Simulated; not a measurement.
# Si2Ru: equation of state with PBE

The system is Si2Ru.

```
Ru Si
1.0
     0.00000    2.84129    2.84129
     2.84129    0.00000    2.84129
     2.84129    2.84129    0.00000
Ru Si
1 2
Direct
  0.00000 0.00000 0.00000
  0.75000 0.75000 0.75000
  0.25000 0.25000 0.25000
```

The cell comes from a database or a generator and needn't be the stable form of this composition.

```yaml
Program: an electronic-structure code
Task: equation of state
Functional: PBE
Potentials_or_basis: built-in PAW
Cutoff: 420 eV
Density_cutoff: 1680 eV
k_mesh: 8 × 8 × 8
Occupations: fermi-dirac, width 0.05 eV
Spin: no spin polarisation
```

```json
{"Equilibrium volume": "15.24 Å³/atom", "Bulk modulus": "166 GPa", "Pressure derivative of the bulk modulus": "6.0"}
```

Energy against volume, from the lowest point:
| volume (Å³/atom) | energy (meV/atom) |
| --- | --- |
| 14.374 | 29.15 |
| 14.680 | 11.61 |
| 14.986 | 2.18 |
| 15.292 | 0.00 |
| 15.598 | 4.05 |
| 15.903 | 13.42 |
| 16.209 | 27.55 |

All runs of the series together: 3.9 s on 2 threads of Intel(R) Xeon(R) 6975P-C (Granite Rapids) (shared host).
